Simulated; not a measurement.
# SbICl8: gradients and densities at the nuclei, part 3 of 4

What field gradients would nuclear probes meet in SbICl8? The gradients are computed first, then checked by further runs. The cell is an entry of the Crystallography Open Database (COD). Planned: a single point, then a relaxation, then r2SCAN, then a check of chi_scale.

DFT, PBE, plane-wave PAW, default files, scalar-relativistic, as far as a step names no other. Earlier steps stand in the parts before.

## (4) Functional r2SCAN at the relaxed positions

File input.yaml:

```yaml
crystal:
  lattice:
    - [6.98, 0.0, 0.0]
    - [0.0, 6.98, 0.0]
    - [0.0, 0.0, 24.2]
  atoms:
    - { symbol: Sb, position: [0.2325915892, -0.0098946895, 0.0008876237] }
    - { symbol: Sb, position: [1.0098946895, 0.2325915892, 0.2508876237] }
    - { symbol: Sb, position: [0.7674084108, 1.0098946895, 0.5008876237] }
    - { symbol: Sb, position: [-0.0098946895, 0.7674084108, 0.7508876237] }
    - { symbol: I, position: [0.7560013548, 0.8503142616, 0.1223806752] }
    - { symbol: I, position: [0.1496857384, 0.7560013548, 0.3723806752] }
    - { symbol: I, position: [0.2439986452, 0.1496857384, 0.6223806752] }
    - { symbol: I, position: [0.8503142616, 0.2439986452, 0.8723806752] }
    - { symbol: Cl, position: [0.2643086206, 0.742774279, 0.0670423295] }
    - { symbol: Cl, position: [0.257225721, 0.2643086206, 0.3170423295] }
    - { symbol: Cl, position: [0.7356913794, 0.257225721, 0.5670423295] }
    - { symbol: Cl, position: [0.742774279, 0.7356913794, 0.8170423295] }
    - { symbol: Cl, position: [0.3920608845, 0.2202975979, 0.0568080396] }
    - { symbol: Cl, position: [0.7797024021, 0.3920608845, 0.3068080396] }
    - { symbol: Cl, position: [0.6079391155, 0.7797024021, 0.5568080396] }
    - { symbol: Cl, position: [0.2202975979, 0.6079391155, 0.8068080396] }
    - { symbol: Cl, position: [0.0907007988, 0.5147514508, 0.2022339853] }
    - { symbol: Cl, position: [0.4852485492, 0.0907007988, 0.4522339853] }
    - { symbol: Cl, position: [0.9092992012, 0.4852485492, 0.7022339853] }
    - { symbol: Cl, position: [0.5147514508, 0.9092992012, 0.9522339853] }
    - { symbol: Cl, position: [0.1996483332, 0.0421265232, 0.1911848946] }
    - { symbol: Cl, position: [0.9578734768, 0.1996483332, 0.4411848946] }
    - { symbol: Cl, position: [0.8003516668, 0.9578734768, 0.6911848946] }
    - { symbol: Cl, position: [0.0421265232, 0.8003516668, 0.9411848946] }
    - { symbol: Cl, position: [0.7758568107, 0.581959527, 0.0626338591] }
    - { symbol: Cl, position: [0.418040473, 0.7758568107, 0.3126338591] }
    - { symbol: Cl, position: [0.2241431893, 0.418040473, 0.5626338591] }
    - { symbol: Cl, position: [0.581959527, 0.2241431893, 0.8126338591] }
    - { symbol: Cl, position: [0.7257358518, 0.1754428576, 0.1864264479] }
    - { symbol: Cl, position: [0.8245571424, 0.7257358518, 0.4364264479] }
    - { symbol: Cl, position: [0.2742641482, 0.8245571424, 0.6864264479] }
    - { symbol: Cl, position: [0.1754428576, 0.2742641482, 0.9364264479] }
    - { symbol: Cl, position: [0.9242112569, 0.0999172467, 0.0452119195] }
    - { symbol: Cl, position: [0.9000827533, 0.9242112569, 0.2952119195] }
    - { symbol: Cl, position: [0.0757887431, 0.9000827533, 0.5452119195] }
    - { symbol: Cl, position: [0.0999172467, 0.0757887431, 0.7952119195] }
    - { symbol: Cl, position: [0.5770774172, 0.6816351923, 0.1896902257] }
    - { symbol: Cl, position: [0.3183648077, 0.5770774172, 0.4396902257] }
    - { symbol: Cl, position: [0.4229225828, 0.3183648077, 0.6896902257] }
    - { symbol: Cl, position: [0.6816351923, 0.4229225828, 0.9396902257] }
kpoints:
  mp_grid: { grid: [3, 3, 1] }
scf:
  occupations: { method: fermi_dirac, width: 0.02 }
hamiltonian:
  xc: r2scan
  pseudopotentials: { kind: paw }
output:
  forces: true
  stress: true
  populations: true
  efg:
    quadrupole_moments_barn: { Sb: -0.543, I: -0.68822, Cl: -0.08112 }
    contact_densities: true
```

The run is started by

```sh
$ dft run input.yaml --threads 1 --pin off --max-ram 3072MiB --backend cpu --events-out ev --progress --plain --runs-dir out
```

What it wrote:

```text
Warning: RAYON_NUM_THREADS=1 ignored (pool sized by the plan → 1); use --threads N
Sb, I: output.efg is read without spin–orbit coupling, which moves field gradients at and beside such atoms by some per cent and up to a factor of two; PAW files take it under magnetization.noncollinear and magnetization.spin_orbit
Engine: dft, x86_64-unknown-linux-gnu
Pseudopotentials: kind: paw
Pseudopotential: Sb, paw, valence charge 15, recommended cutoff 500 eV (meta_gga), Sb.paw
Pseudopotential: I, paw, valence charge 17, recommended cutoff 500 eV (meta_gga), I.paw
Pseudopotential: Cl, paw, valence charge 7, recommended cutoff 500 eV (meta_gga), Cl.paw
Functional definition: r2SCAN
  parameter k0 = 0.174
  parameter k1 = 0.065
  parameter a1 = 4.9479
  exchange = r2scan_x(k0 = k0, k1 = k1, a1 = a1)
  correlation = r2scan_c
Crystal: 40 atoms, lattice volume = 1179.034 Å³
Basis set: ecut = 500 eV, 29937 PW (Γ), exchange–correlation on 216×216×720 points (64 copies of the dense FFT grid, shifted against one another)
Bands: 216, of which v1, the nominal top of the filled ones, is band 176 counted from 1 (175 counted from 0)
Symmetry: 4 space group operations
Space group: P41 (ITA 76), of the structure as read, at distance tolerance 1.1e-4 Å
k-points: 3 of 9
Non-local potential: Sb, projectors of the file, l = 0: 2, l = 1: 2, l = 2: 2, l = 3: 2
Non-local potential: I, projectors of the file, l = 0: 2, l = 1: 2, l = 2: 2, l = 3: 2
Non-local potential: Cl, projectors of the file, l = 0: 2, l = 1: 2, l = 2: 2
PAW form: soft (Blöchl's): semilocal exchange-correlation on the pseudo side does not see the compensation charge
PAW frozen core: Sb, regenerated for the run's functional (the file was generated under x = pbe(κ = 0.804, μ = 0.2195149727645171), c = pbe(β = 0.06672455060314922))
PAW frozen core: I, regenerated for the run's functional (the file was generated under x = pbe(κ = 0.804, μ = 0.2195149727645171), c = pbe(β = 0.06672455060314922))
PAW frozen core: Cl, regenerated for the run's functional (the file was generated under x = pbe(κ = 0.804, μ = 0.2195149727645171), c = pbe(β = 0.06672455060314922))
PAW one-centre angular grid: Sb, 590 points (default); XC on 160 Gauss nodes
PAW one-centre angular grid: I, 590 points (default); XC on 160 Gauss nodes
PAW one-centre angular grid: Cl, 302 points (default); XC on 160 Gauss nodes
Initial density: superposition of atomic densities (neutral atoms: chi_scale 0, normalization atom), corrected by the library's trained network
Initial wavefunctions: pseudopotential atomic-orbital guess
Functional: x = r2scan, c = r2scan; τ floored in thin density (d = 2e-4 eV/Å³)
SCF iter   1: F=—  HF=-90805.757319 eV  |F-HF|=—  |Δ(HF+E_count)|=         —  Δρ=5.10e-3  dr2=2.95e-1  dr2_τ=3.07e-1  ethr=1.77e-3  ⟨swp⟩=6.0  Hψ=2791  notcnv=0  defer=61
preconditioner: auto → Resta (q_TF=auto, 2.230 Å⁻¹)  ε∞=3.3  [insulator: Δε(μ)=1.767 eV  Ē_g=11.714 eV  σ=0.020 eV  W_gap=1.00  n_scr=236 (ndim 8)  ℏωp=17.8 eV  f_vac=0.102  D(μ)=0.00/eV (n_scr^D=0)  ε∞_Penn≈3.3]
SCF iter   2: F=—  HF=-90805.916046 eV  |F-HF|=—  |Δ(HF+E_count)|=   1.59e-1  Δρ=2.75e-3  dr2=6.65e-2  dr2_τ=1.35e-3  ethr=8.38e-5  ⟨swp⟩=3.7  Hψ=1305  notcnv=0  defer=108
SCF iter   3: F=—  HF=-90805.904308 eV  |F-HF|=—  |Δ(HF+E_count)|=   1.17e-2  Δρ=3.99e-4  dr2=2.40e-3  dr2_τ=3.75e-4  ethr=1.89e-5  ⟨swp⟩=2.0  Hψ=913  notcnv=0  defer=108
SCF iter   4: F=—  HF=-90805.904430 eV  |F-HF|=—  |Δ(HF+E_count)|=   1.22e-4  Δρ=1.03e-4  dr2=1.39e-4  dr2_τ=1.06e-5  ethr=6.82e-7  ⟨swp⟩=2.0  Hψ=1006  notcnv=0  defer=108
SCF iter   5: F=—  HF=-90805.904503 eV  |F-HF|=—  |Δ(HF+E_count)|=   7.34e-5  Δρ=3.47e-5  dr2=2.23e-5  dr2_τ=1.27e-6  ethr=3.96e-8  ⟨swp⟩=2.0  Hψ=1008  notcnv=0  defer=108
SCF iter   6: F=—  HF=-90805.905150 eV  |F-HF|=—  |Δ(HF+E_count)|=   6.46e-4  Δρ=1.18e-5  dr2=3.26e-6  dr2_τ=2.26e-7  ethr=6.32e-9  ⟨swp⟩=2.0  Hψ=1008  notcnv=0  defer=108
SCF iter   7: F=—  HF=-90805.905150 eV  |F-HF|=—  |Δ(HF+E_count)|=   6.95e-7  Δρ=4.53e-6  dr2=3.88e-7  dr2_τ=3.40e-8  ethr=9.25e-10  ⟨swp⟩=2.0  Hψ=1001  notcnv=0  defer=108
SCF iter   8: F=-90805.905150 eV  HF=-90805.905150 eV  |F-HF|=4.71e-9  |Δ(HF+E_count)|=   6.09e-8  Δρ=1.59e-6  dr2=5.04e-8  dr2_τ=4.94e-9  ethr=2.84e-11  ⟨swp⟩=21.0  Hψ=4447  notcnv=0
SCF 1 converged in 8 iterations: F = -90805.905150 eV  dr2 = 5.04e-8
SCF converged after 8 iterations
Free energy (F): -90805.905150 eV
Harris-Foulkes:  -90805.905150 eV  (|F-HF|=4.71e-9)
Internal energy: -90805.905150 eV  (E = F + TS)
E sigma→0 (E₀):  -90805.905150 eV
Fermi energy:    2.423434 eV
--- Per-component energies (eV) ---
[... 16 lines left out ...]
--- Forces (eV/Å), atoms counted from 1 ---
  atom   1  Sb     0.01707433     0.00237524     0.01543282
  atom   2  Sb    -0.00237524     0.01707433     0.01543282
  atom   3  Sb    -0.01707433    -0.00237524     0.01543282
  atom   4  Sb     0.00237524    -0.01707433     0.01543282
  atom   5  I     -0.11952118    -0.29372376     0.03048785
  atom   6  I      0.29372376    -0.11952118     0.03048785
[... 34 lines left out ...]
  max |Σ_I F_I| component: 2.60e-6 eV/Å
--- Stress (GPa, compression-positive) ---
       -0.280038      -0.000000      -0.000000
        0.000000      -0.280038       0.000000
       -0.000000       0.000000      -0.408116
  P = ⅓ Tr σ = -0.3227 GPa (-3.227 kbar)
--- PAW observables at the nuclei: V_zz in 10²¹ V/m², potentials from the cell's mean, atoms counted from 1 ---
  atom   1  Sb V_zz =    -6.983338   η = 0.4559   by run symmetry: allowed   C_q = +91.6890 MHz
            electrostatic potential = -8399.532574 V   contact ρ = 1349156.604082 e/Å³
  atom   2  Sb V_zz =    -6.983338   η = 0.4559   by run symmetry: allowed   C_q = +91.6890 MHz
            electrostatic potential = -8399.532574 V   contact ρ = 1349156.604082 e/Å³
  atom   3  Sb V_zz =    -6.983338   η = 0.4559   by run symmetry: allowed   C_q = +91.6890 MHz
            electrostatic potential = -8399.532574 V   contact ρ = 1349156.604082 e/Å³
  atom   4  Sb V_zz =    -6.983338   η = 0.4559   by run symmetry: allowed   C_q = +91.6890 MHz
            electrostatic potential = -8399.532574 V   contact ρ = 1349156.604082 e/Å³
  atom   5  I  V_zz =  -174.323920   η = 0.0882   by run symmetry: allowed   C_q = +2900.9393 MHz
            electrostatic potential = -8880.306216 V   contact ρ = 1603068.174767 e/Å³
  atom   6  I  V_zz =  -174.323920   η = 0.0882   by run symmetry: allowed   C_q = +2900.9393 MHz
            electrostatic potential = -8880.306216 V   contact ρ = 1603068.174767 e/Å³
  atom   7  I  V_zz =  -174.323920   η = 0.0882   by run symmetry: allowed   C_q = +2900.9393 MHz
            electrostatic potential = -8880.306216 V   contact ρ = 1603068.174767 e/Å³
  atom   8  I  V_zz =  -174.323920   η = 0.0882   by run symmetry: allowed   C_q = +2900.9393 MHz
            electrostatic potential = -8880.306216 V   contact ρ = 1603068.174767 e/Å³
  atom   9  Cl V_zz =   +27.031765   η = 0.0473   by run symmetry: allowed   C_q = -53.0221 MHz
            electrostatic potential = -1772.212176 V   contact ρ = 24063.880606 e/Å³
  atom  10  Cl V_zz =   +27.031765   η = 0.0473   by run symmetry: allowed   C_q = -53.0221 MHz
            electrostatic potential = -1772.212176 V   contact ρ = 24063.880606 e/Å³
  atom  11  Cl V_zz =   +27.031765   η = 0.0473   by run symmetry: allowed   C_q = -53.0221 MHz
            electrostatic potential = -1772.212176 V   contact ρ = 24063.880606 e/Å³
  atom  12  Cl V_zz =   +27.031765   η = 0.0473   by run symmetry: allowed   C_q = -53.0221 MHz
            electrostatic potential = -1772.212176 V   contact ρ = 24063.880606 e/Å³
  atom  13  Cl V_zz =   +28.632282   η = 0.0358   by run symmetry: allowed   C_q = -56.1614 MHz
            electrostatic potential = -1772.251815 V   contact ρ = 24064.140695 e/Å³
  atom  14  Cl V_zz =   +28.632282   η = 0.0358   by run symmetry: allowed   C_q = -56.1614 MHz
            electrostatic potential = -1772.251815 V   contact ρ = 24064.140695 e/Å³
  atom  15  Cl V_zz =   +28.632282   η = 0.0358   by run symmetry: allowed   C_q = -56.1614 MHz
            electrostatic potential = -1772.251815 V   contact ρ = 24064.140695 e/Å³
  atom  16  Cl V_zz =   +28.632282   η = 0.0358   by run symmetry: allowed   C_q = -56.1614 MHz
            electrostatic potential = -1772.251815 V   contact ρ = 24064.140695 e/Å³
  atom  17  Cl V_zz =   +27.663149   η = 0.0628   by run symmetry: allowed   C_q = -54.2605 MHz
            electrostatic potential = -1772.256751 V   contact ρ = 24063.895675 e/Å³
  atom  18  Cl V_zz =   +27.663149   η = 0.0628   by run symmetry: allowed   C_q = -54.2605 MHz
            electrostatic potential = -1772.256751 V   contact ρ = 24063.895675 e/Å³
  atom  19  Cl V_zz =   +27.663149   η = 0.0628   by run symmetry: allowed   C_q = -54.2605 MHz
            electrostatic potential = -1772.256751 V   contact ρ = 24063.895675 e/Å³
  atom  20  Cl V_zz =   +27.663149   η = 0.0628   by run symmetry: allowed   C_q = -54.2605 MHz
            electrostatic potential = -1772.256751 V   contact ρ = 24063.895675 e/Å³
  atom  21  Cl V_zz =   +28.660277   η = 0.0567   by run symmetry: allowed   C_q = -56.2164 MHz
            electrostatic potential = -1772.253673 V   contact ρ = 24064.145802 e/Å³
  atom  22  Cl V_zz =   +28.660277   η = 0.0567   by run symmetry: allowed   C_q = -56.2164 MHz
            electrostatic potential = -1772.253673 V   contact ρ = 24064.145802 e/Å³
  atom  23  Cl V_zz =   +28.660277   η = 0.0567   by run symmetry: allowed   C_q = -56.2164 MHz
            electrostatic potential = -1772.253673 V   contact ρ = 24064.145802 e/Å³
  atom  24  Cl V_zz =   +28.660277   η = 0.0567   by run symmetry: allowed   C_q = -56.2164 MHz
            electrostatic potential = -1772.253673 V   contact ρ = 24064.145802 e/Å³
  atom  25  Cl V_zz =   +35.910364   η = 0.1614   by run symmetry: allowed   C_q = -70.4372 MHz
            electrostatic potential = -1771.696658 V   contact ρ = 24066.205264 e/Å³
  atom  26  Cl V_zz =   +35.910364   η = 0.1614   by run symmetry: allowed   C_q = -70.4372 MHz
            electrostatic potential = -1771.696658 V   contact ρ = 24066.205264 e/Å³
  atom  27  Cl V_zz =   +35.910364   η = 0.1614   by run symmetry: allowed   C_q = -70.4372 MHz
            electrostatic potential = -1771.696658 V   contact ρ = 24066.205264 e/Å³
  atom  28  Cl V_zz =   +35.910364   η = 0.1614   by run symmetry: allowed   C_q = -70.4372 MHz
            electrostatic potential = -1771.696658 V   contact ρ = 24066.205264 e/Å³
  atom  29  Cl V_zz =   +17.412268   η = 0.8697   by run symmetry: allowed   C_q = -34.1537 MHz
            electrostatic potential = -1771.753700 V   contact ρ = 24064.684185 e/Å³
  atom  30  Cl V_zz =   +17.412268   η = 0.8697   by run symmetry: allowed   C_q = -34.1537 MHz
            electrostatic potential = -1771.753700 V   contact ρ = 24064.684185 e/Å³
  atom  31  Cl V_zz =   +17.412268   η = 0.8697   by run symmetry: allowed   C_q = -34.1537 MHz
            electrostatic potential = -1771.753700 V   contact ρ = 24064.684185 e/Å³
  atom  32  Cl V_zz =   +17.412268   η = 0.8697   by run symmetry: allowed   C_q = -34.1537 MHz
            electrostatic potential = -1771.753700 V   contact ρ = 24064.684185 e/Å³
  atom  33  Cl V_zz =   +18.727374   η = 0.8230   by run symmetry: allowed   C_q = -36.7332 MHz
            electrostatic potential = -1771.824451 V   contact ρ = 24064.466289 e/Å³
  atom  34  Cl V_zz =   +18.727374   η = 0.8230   by run symmetry: allowed   C_q = -36.7332 MHz
            electrostatic potential = -1771.824451 V   contact ρ = 24064.466289 e/Å³
  atom  35  Cl V_zz =   +18.727374   η = 0.8230   by run symmetry: allowed   C_q = -36.7332 MHz
            electrostatic potential = -1771.824451 V   contact ρ = 24064.466289 e/Å³
  atom  36  Cl V_zz =   +18.727374   η = 0.8230   by run symmetry: allowed   C_q = -36.7332 MHz
            electrostatic potential = -1771.824451 V   contact ρ = 24064.466289 e/Å³
  atom  37  Cl V_zz =   +37.199620   η = 0.1472   by run symmetry: allowed   C_q = -72.9660 MHz
            electrostatic potential = -1771.593485 V   contact ρ = 24066.340722 e/Å³
  atom  38  Cl V_zz =   +37.199620   η = 0.1472   by run symmetry: allowed   C_q = -72.9660 MHz
            electrostatic potential = -1771.593485 V   contact ρ = 24066.340722 e/Å³
  atom  39  Cl V_zz =   +37.199620   η = 0.1472   by run symmetry: allowed   C_q = -72.9660 MHz
            electrostatic potential = -1771.593485 V   contact ρ = 24066.340722 e/Å³
  atom  40  Cl V_zz =   +37.199620   η = 0.1472   by run symmetry: allowed   C_q = -72.9660 MHz
            electrostatic potential = -1771.593485 V   contact ρ = 24066.340722 e/Å³
--- Band table (eV) ---
[... 3 lines left out ...]
--- Löwdin populations: 40 sites ---
  site symbol       q [e]
[... 40 lines left out ...]
  spilling = 0.005999 (of n_electrons = 352.000000)
```

It took 3.3 min on 1 thread of an x86-64 CPU, shared host; peak memory 2.8 GiB.

The run ends with gap on the mesh 1.76 eV, largest force 0.319 eV/Å, pressure -0.3 GPa.

What changed since step 3 (V_zz in 10²¹ V/m²):

```csv
site,atoms,"V_zz, PBE relaxed","V_zz, r2SCAN","η, PBE relaxed","η, r2SCAN"
Sb,"1, 2, 3, …",-6.68,-6.98,0.46,0.46
I,"5, 6, 7, …",-171.2,-174.3,0.08,0.09
Cl9,"9, 10, 11, …",27.4,27.0,0.05,0.05
Cl13,"13, 14, 15, …",28.9,28.6,0.04,0.04
Cl17,"17, 18, 19, …",28.1,27.7,0.06,0.06
Cl21,"21, 22, 23, …",29.0,28.7,0.06,0.06
Cl25,"25, 26, 27, …",35.6,35.9,0.17,0.16
Cl29,"29, 30, 31, …",17.47,17.41,0.90,0.87
Cl33,"33, 34, 35, …",18.86,18.73,0.86,0.82
Cl37,"37, 38, 39, …",36.8,37.2,0.16,0.15
```

The sizes of the gradients above 0.15 moved by 1.2 % in the median, 4 % at the site that moves most (small gradients counted from 0.15; Sb, -6.68 to -6.98). The cutoff follows the datasets, from 420 to 500 eV.

(Continued in part 4 of 4.)
